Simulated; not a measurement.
I need a comparison of functionals at one structure of HfO₂, space group P4_2/nmc. Use the program's Python interface. Level of theory (first run): r2SCAN, PAW, cutoff 470 eV, 6×6×4 k-points, fixed occupations. The script varies functional: r2scan, lda, pbesol.

```
Hf O
1.0
     3.55802    0.00000    0.00000
     0.00000    3.55802    0.00000
     0.00000    0.00000    5.17186
Hf O
2 4
Direct
  0.50000 0.50000 0.50000
  0.00000 0.00000 0.00000
  0.00000 0.50000 0.69721
  0.50000 0.00000 0.80279
  0.50000 0.00000 0.30279
  0.00000 0.50000 0.19721
```

Script `xc_hfo2.py`:
```python
"""One structure of HfO2 under several functionals."""

import warnings

import dft as az
from ase import Atoms

warnings.simplefilter("ignore", az.DeckWarning)

atoms = Atoms(
    ["Hf", "Hf", "O", "O", "O", "O"],
    scaled_positions=[
        [0.5, 0.5, 0.5],
        [0.0, 0.0, 0.0],
        [0.0, 0.5, 0.697208],
        [0.5, 0.0, 0.802792],
        [0.5, 0.0, 0.302792],
        [0.0, 0.5, 0.197208],
    ],
    cell=[
        [3.558019, 0.0, 0.0],
        [0.0, 3.558019, 0.0],
        [0.0, 0.0, 5.171861],
    ],
    pbc=True,
)
xtal = az.Crystal.from_ase(atoms)

setup = xtal.calculation()
setup = setup.basis(470).kpoints(6, 6, 4)
setup = setup.occupations("Fixed")
setup = setup.stress()

rows = []
for value in ["r2scan", "lda", "pbesol"]:
    rep = setup.functional(value).run(threads=1).report
    rows.append((value, rep["free_energy_ev"] / len(rep["lattice"]["sites"]), rep["n_iterations"], sum(rep["stress_gpa"][i][i] for i in range(3)) / 3, rep["n_kpoints"]))

print("  functional   F/atom (eV)    iterations       P (GPa)      k-points")
for row in rows:
    print(f"{str(row[0]):>12s}  {row[1]:12.5f}  {row[2]:12d}  {row[3]:12.3f}  {row[4]:12d}")
```

Running `python xc_hfo2.py` prints:
```text
  functional   F/atom (eV)    iterations       P (GPa)      k-points
      r2scan   -5625.42737             7         4.133            30
         lda   -5531.01807             7        -4.810            30
      pbesol   -5575.05406             7         1.882            30
```

Notes:
- The cutoff lies under the one recommended for these potentials in some of the runs.
- The run is spin-unpolarised.
- Under the recommended cutoff a pressure can be off by several GPa, even in sign.
- This is a high-temperature or high-pressure form, not the ambient phase.
- Pressure is positive in compression.
- Spin-orbit coupling, which matters for elements this heavy, is left out.
- This cell is a computed structure, which may not be the phase found in nature.
- Total energies of different functionals can't be compared; pressures, moments and gaps at this one structure can.
- The script silences the warnings on its input, which a real study should read.
- Wall time of the script: 22 s on 1 thread of Arm Neoverse V1 (shared host), peak memory 0.57 GiB.
